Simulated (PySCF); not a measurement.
# Dy(56+), Dy(57+), Dy(58+): ionisation energies in even-tempered 17s10p6d5f4g, part 2 of 3

Wanted: the ionisation energy of dysprosium, up a ladder of methods.

PySCF 2.14.0; even-tempered 17s10p6d5f4g, the non-relativistic Hamiltonian (point nucleus). The scripts are equivalent inputs of a driver's runs. The steps go on from the part before.

### Step 3. Dy(57+): the ladder of methods

**UHF**

The input, input.py:

```python
from pyscf import gto, scf, dft, mp, cc
mol = gto.M(atom="Dy 0 0 0", charge=57, spin=1, symmetry="D2h",
            basis=gto.etbs([(0, 17, 33, 2.2), (1, 10, 43, 2.2), (2, 6, 170, 2.4), (3, 5, 260, 2.4), (4, 4, 390, 2.4)]))
mf = scf.UHF(mol)
mf.irrep_nelec = {'Ag': (2, 2), 'B1u': (1, 1), 'B2u': (1, 1), 'B3u': (1, 0)}
mf.kernel()
```

The log of the run:

```text
damping factor = 0
level_shift factor = 0
DIIS = <class 'pyscf.scf.diis.CDIIS'>
diis_start_cycle = 1
diis_space = 10
diis_damp = 0
SCF conv_tol = 1e-09
SCF conv_tol_grad = None
number electrons alpha = 5  beta = 4
cycle= 1 E= -7707.84557451135  delta_E= -0.00581  |g|= 0.0418  |ddm|= 0.00342
cycle= 2 E= -7707.84557791122  delta_E= -3.4e-06  |g|= 0.00109  |ddm|= 0.000102
cycle= 3 E= -7707.84557791369  delta_E= -2.47e-09  |g|= 2.83e-06  |ddm|= 2.97e-06
cycle= 4 E= -7707.8455779137  delta_E= -7.28e-12  |g|= 2.09e-08  |ddm|= 7.92e-09
converged SCF energy = -7707.8455779137  <S^2> = 0.75002418  2S+1 = 2.0000242
```

It used 28 s of CPU time after the integrals (shared host).

The occupied shells:

```csv
shell,electrons,mean orbital energy (eV),spread (eV),rms radius (bohr)
1s α,1,-55479.7,0,0.0265
1s β,1,-55452.5,0,0.0265
2s α,1,-12610.1,0,0.103
2s β,1,-12558.8,0,0.103
2p α,3,-12299.8,35.908,0.0885
2p β,2,-12270.2,0,0.0885
```

⟨S²⟩ = 0.750, ⟨L²⟩ = 2.00.

Spin-orbit constants on these orbitals (cm⁻¹; bare nucleus, screened nucleus, mean field): 2p 3390000, 3288000, 3246000. To first order in LS coupling the lowest level has J = 3/2 and lies 201 eV below the centre of the term.

A non-relativistic calculation at this Z misses sizeable relativistic shifts. Spin-orbit coupling, absent here, splits the open shell strongly.

**LDA**

Changes to input.py:

```diff
@@ -3,3 +3,3 @@
             basis=gto.etbs([(0, 17, 33, 2.2), (1, 10, 43, 2.2), (2, 6, 170, 2.4), (3, 5, 260, 2.4), (4, 4, 390, 2.4)]))
-mf = scf.UHF(mol)
+mf = dft.UKS(mol, xc="LDA,VWN")
 mf.irrep_nelec = {'Ag': (2, 2), 'B1u': (1, 1), 'B2u': (1, 1), 'B3u': (1, 0)}
```

The log of the run:

```text
damping factor = 0
level_shift factor = 0
DIIS = <class 'pyscf.scf.diis.CDIIS'>
diis_start_cycle = 1
diis_space = 10
diis_damp = 0
SCF conv_tol = 1e-09
SCF conv_tol_grad = None
number electrons alpha = 5  beta = 4
XC functionals = LDA,VWN
    P. A. M. Dirac.,  Math. Proc. Cambridge Philos. Soc. 26, 376 (1930)
    F. Bloch.,  Z. Phys. 57, 545 (1929)
    S. H. Vosko, L. Wilk, and M. Nusair.,  Can. J. Phys. 58, 1200 (1980)
cycle= 1 E= -7700.51725787053  delta_E= -0.0112  |g|= 0.0412  |ddm|= 0.00921
cycle= 2 E= -7700.51726010315  delta_E= -2.23e-06  |g|= 0.00163  |ddm|= 0.000119
cycle= 3 E= -7700.51726010814  delta_E= -4.99e-09  |g|= 2.36e-05  |ddm|= 5.33e-06
cycle= 4 E= -7700.51726010813  delta_E= 8.19e-12  |g|= 4.89e-08  |ddm|= 7.94e-08
converged SCF energy = -7700.51726010813  <S^2> = 0.75000572  2S+1 = 2.0000057
```

CPU time 0.99 s on a shared host, the integrals not counted.

**PBE**

The input, input.py:

```python
from pyscf import gto, scf, dft, mp, cc
mol = gto.M(atom="Dy 0 0 0", charge=57, spin=1, symmetry="D2h",
            basis=gto.etbs([(0, 17, 33, 2.2), (1, 10, 43, 2.2), (2, 6, 170, 2.4), (3, 5, 260, 2.4), (4, 4, 390, 2.4)]))
mf = dft.UKS(mol, xc="PBE")
mf.irrep_nelec = {'Ag': (2, 2), 'B1u': (1, 1), 'B2u': (1, 1), 'B3u': (1, 0)}
mf.kernel()
```

The log of the run:

```text
damping factor = 0
level_shift factor = 0
DIIS = <class 'pyscf.scf.diis.CDIIS'>
diis_start_cycle = 1
diis_space = 10
diis_damp = 0
SCF conv_tol = 1e-09
SCF conv_tol_grad = None
number electrons alpha = 5  beta = 4
XC functionals = PBE
    J. P. Perdew, K. Burke, and M. Ernzerhof.,  Phys. Rev. Lett. 77, 3865 (1996)
    J. P. Perdew, K. Burke, and M. Ernzerhof.,  Phys. Rev. Lett. 78, 1396 (1997)
    J. P. Perdew, K. Burke, and M. Ernzerhof.,  Phys. Rev. Lett. 77, 3865 (1996)
    J. P. Perdew, K. Burke, and M. Ernzerhof.,  Phys. Rev. Lett. 78, 1396 (1997)
cycle= 1 E= -7707.28538340762  delta_E= -0.00788  |g|= 0.0158  |ddm|= 0.00854
cycle= 2 E= -7707.28538377171  delta_E= -3.64e-07  |g|= 0.000365  |ddm|= 4.63e-05
cycle= 3 E= -7707.28538377198  delta_E= -2.66e-10  |g|= 1.57e-05  |ddm|= 1.4e-06
converged SCF energy = -7707.28538377198  <S^2> = 0.75000867  2S+1 = 2.0000087
```

It used 0.91 s of CPU time after the integrals (shared host).

**PBE0**

The input, input.py:

```python
from pyscf import gto, scf, dft, mp, cc
mol = gto.M(atom="Dy 0 0 0", charge=57, spin=1, symmetry="D2h",
            basis=gto.etbs([(0, 17, 33, 2.2), (1, 10, 43, 2.2), (2, 6, 170, 2.4), (3, 5, 260, 2.4), (4, 4, 390, 2.4)]))
mf = dft.UKS(mol, xc="PBE0")
mf.irrep_nelec = {'Ag': (2, 2), 'B1u': (1, 1), 'B2u': (1, 1), 'B3u': (1, 0)}
mf.kernel()
```

The log of the run:

```text
damping factor = 0
level_shift factor = 0
DIIS = <class 'pyscf.scf.diis.CDIIS'>
diis_start_cycle = 1
diis_space = 10
diis_damp = 0
SCF conv_tol = 1e-09
SCF conv_tol_grad = None
number electrons alpha = 5  beta = 4
XC functionals = PBE0
    C. Adamo and V. Barone.,  J. Chem. Phys. 110, 6158 (1999)
    M. Ernzerhof and G. E. Scuseria.,  J. Chem. Phys. 110, 5029 (1999)
cycle= 1 E= -7707.51793443355  delta_E= -0.00621  |g|= 0.018  |ddm|= 0.00656
cycle= 2 E= -7707.51793493914  delta_E= -5.06e-07  |g|= 0.000276  |ddm|= 4.41e-05
cycle= 3 E= -7707.51793493928  delta_E= -1.41e-10  |g|= 9.16e-06  |ddm|= 8.7e-07
converged SCF energy = -7707.51793493928  <S^2> = 0.75001169  2S+1 = 2.0000117
```

It used 3.1 s of CPU time after the integrals (shared host).

**r2SCAN**

The input, input.py:

```python
from pyscf import gto, scf, dft, mp, cc
mol = gto.M(atom="Dy 0 0 0", charge=57, spin=1, symmetry="D2h",
            basis=gto.etbs([(0, 17, 33, 2.2), (1, 10, 43, 2.2), (2, 6, 170, 2.4), (3, 5, 260, 2.4), (4, 4, 390, 2.4)]))
mf = dft.UKS(mol, xc="R2SCAN")
mf.irrep_nelec = {'Ag': (2, 2), 'B1u': (1, 1), 'B2u': (1, 1), 'B3u': (1, 0)}
mf.kernel()
```

The log of the run:

```text
damping factor = 0
level_shift factor = 0
DIIS = <class 'pyscf.scf.diis.CDIIS'>
diis_start_cycle = 1
diis_space = 10
diis_damp = 0
SCF conv_tol = 1e-09
SCF conv_tol_grad = None
number electrons alpha = 5  beta = 4
XC functionals = R2SCAN
    J. W. Furness, A. D. Kaplan, J. Ning, J. P. Perdew, and J. Sun.,  J. Phys. Chem. Lett. 11, 8208-8215 (2020)
    J. W. Furness, A. D. Kaplan, J. Ning, J. P. Perdew, and J. Sun.,  J. Phys. Chem. Lett. 11, 9248-9248 (2020)
    J. W. Furness, A. D. Kaplan, J. Ning, J. P. Perdew, and J. Sun.,  J. Phys. Chem. Lett. 11, 8208-8215 (2020)
    J. W. Furness, A. D. Kaplan, J. Ning, J. P. Perdew, and J. Sun.,  J. Phys. Chem. Lett. 11, 9248-9248 (2020)
cycle= 1 E= -7708.19592628561  delta_E= -0.00715  |g|= 0.0207  |ddm|= 0.00585
cycle= 2 E= -7708.19592679841  delta_E= -5.13e-07  |g|= 0.000238  |ddm|= 3.95e-05
cycle= 3 E= -7708.19592679848  delta_E= -7.55e-11  |g|= 3.58e-06  |ddm|= 4.96e-07
converged SCF energy = -7708.19592679848  <S^2> = 0.75001574  2S+1 = 2.0000157
```

It used 1.8 s of CPU time after the integrals (shared host).

**B2PLYP**

The input, input.py:

```python
from pyscf import gto, scf, dft, mp, cc
mol = gto.M(atom="Dy 0 0 0", charge=57, spin=1, symmetry="D2h",
            basis=gto.etbs([(0, 17, 33, 2.2), (1, 10, 43, 2.2), (2, 6, 170, 2.4), (3, 5, 260, 2.4), (4, 4, 390, 2.4)]))
mf = dft.UKS(mol, xc="0.53*HF + 0.47*B88, 0.73*LYP")
mf.irrep_nelec = {'Ag': (2, 2), 'B1u': (1, 1), 'B2u': (1, 1), 'B3u': (1, 0)}
mf.kernel()
```

The log of the run:

```text
damping factor = 0
level_shift factor = 0
DIIS = <class 'pyscf.scf.diis.CDIIS'>
diis_start_cycle = 1
diis_space = 10
diis_damp = 0
SCF conv_tol = 1e-09
SCF conv_tol_grad = None
number electrons alpha = 5  beta = 4
XC functionals = 0.53*HF + 0.47*B88, 0.73*LYP
    A. D. Becke.,  Phys. Rev. A 38, 3098 (1988)
    C. Lee, W. Yang, and R. G. Parr.,  Phys. Rev. B 37, 785 (1988)
    B. Miehlich, A. Savin, H. Stoll, and H. Preuss.,  Chem. Phys. Lett. 157, 200 (1989)
cycle= 1 E= -7708.04445369166  delta_E= -0.00534  |g|= 0.0251  |ddm|= 0.0046
cycle= 2 E= -7708.04445479864  delta_E= -1.11e-06  |g|= 0.000434  |ddm|= 6.45e-05
cycle= 3 E= -7708.044454799  delta_E= -3.56e-10  |g|= 1.09e-06  |ddm|= 1.18e-06
converged SCF energy = -7708.044454799  <S^2> = 0.75001557  2S+1 = 2.0000156
```

CPU time 8.7 s on a shared host, the integrals not counted.

Script and log cover the SCF part. The PT2 part, added by the driver, -0.33574 hartree before scaling by 0.27, brings the total to -7708.135105 hartree.

**PW91**

The input, input.py:

```python
from pyscf import gto, scf, dft, mp, cc
mol = gto.M(atom="Dy 0 0 0", charge=57, spin=1, symmetry="D2h",
            basis=gto.etbs([(0, 17, 33, 2.2), (1, 10, 43, 2.2), (2, 6, 170, 2.4), (3, 5, 260, 2.4), (4, 4, 390, 2.4)]))
mf = dft.UKS(mol, xc="PW91,PW91")
mf.irrep_nelec = {'Ag': (2, 2), 'B1u': (1, 1), 'B2u': (1, 1), 'B3u': (1, 0)}
mf.kernel()
```

The log of the run:

```text
damping factor = 0
level_shift factor = 0
DIIS = <class 'pyscf.scf.diis.CDIIS'>
diis_start_cycle = 1
diis_space = 10
diis_damp = 0
SCF conv_tol = 1e-09
SCF conv_tol_grad = None
number electrons alpha = 5  beta = 4
XC functionals = PW91,PW91
    J. P. Perdew. In P. Ziesche and H. Eschrig, editors, Proceedings of the 75. WE-Heraeus-Seminar and 21st Annual International Symposium on Electronic Structure of Solids, 11. Berlin, 1991. Akademie Verlag.
    J. P. Perdew, J. A. Chevary, S. H. Vosko, K. A. Jackson, M. R. Pederson, D. J. Singh, and C. Fiolhais.,  Phys. Rev. B 46, 6671 (1992)
    J. P. Perdew, J. A. Chevary, S. H. Vosko, K. A. Jackson, M. R. Pederson, D. J. Singh, and C. Fiolhais.,  Phys. Rev. B 48, 4978 (1993)
    J. P. Perdew. In P. Ziesche and H. Eschrig, editors, Proceedings of the 75. WE-Heraeus-Seminar and 21st Annual International Symposium on Electronic Structure of Solids, 11. Berlin, 1991. Akademie Verlag.
    J. P. Perdew, J. A. Chevary, S. H. Vosko, K. A. Jackson, M. R. Pederson, D. J. Singh, and C. Fiolhais.,  Phys. Rev. B 46, 6671 (1992)
    J. P. Perdew, J. A. Chevary, S. H. Vosko, K. A. Jackson, M. R. Pederson, D. J. Singh, and C. Fiolhais.,  Phys. Rev. B 48, 4978 (1993)
cycle= 1 E= -7707.81167968886  delta_E= -0.0082  |g|= 0.0149  |ddm|= 0.00905
cycle= 2 E= -7707.81167997934  delta_E= -2.9e-07  |g|= 0.000195  |ddm|= 4.07e-05
cycle= 3 E= -7707.81167997943  delta_E= -8.91e-11  |g|= 8.57e-06  |ddm|= 7.13e-07
converged SCF energy = -7707.81167997943  <S^2> = 0.75000851  2S+1 = 2.0000085
```

CPU time 1.3 s on a shared host, the integrals not counted.

**MP2 (all electrons)**

The input, input.py:

```python
from pyscf import gto, scf, dft, mp, cc
mol = gto.M(atom="Dy 0 0 0", charge=57, spin=1, symmetry="D2h",
            basis=gto.etbs([(0, 17, 33, 2.2), (1, 10, 43, 2.2), (2, 6, 170, 2.4), (3, 5, 260, 2.4), (4, 4, 390, 2.4)]))
mf = scf.UHF(mol)
mf.irrep_nelec = {'Ag': (2, 2), 'B1u': (1, 1), 'B2u': (1, 1), 'B3u': (1, 0)}
mf.kernel()
mp.UMP2(mf, frozen=[[137, 138, 139, 140, 141, 142, 143, 144, 145, 146, 147], [137, 138, 139, 140, 141, 142, 143, 144, 145, 146, 147]]).kernel()
```

No log was kept for this step.

It used 4.3 s of CPU time after the integrals (shared host).

With 9 electrons correlated, the MP2 correlation energy is -0.33261 hartree (-0.07381 same spin, -0.25881 opposite spin); the SCS form gives -0.33517. Largest pairs of shells: 2p-2p -0.1507, 2s-2p -0.0844, 1s-2p -0.0395, 1s-1s -0.0361, 2s-2s -0.0127.

Radial density 4πr²ρ of Dy(57+) at UHF:

```
r (bohr)  density  spin density
0.000406    0.395         0.000
0.000684     1.08         0.000
 0.00115     2.87         0.000
 0.00193     7.32         0.001
 0.00325     17.4         0.004
 0.00547     36.7         0.027
 0.00921     63.7         0.169
  0.0155     80.7         0.902
  0.0260     69.1         3.658
  0.0438     66.0         9.460
  0.0737     81.4        11.592
   0.124     33.6         4.083
   0.208     1.64         0.178
   0.351  0.00287         0.000
```

(Part 2 of 3 ends here.)
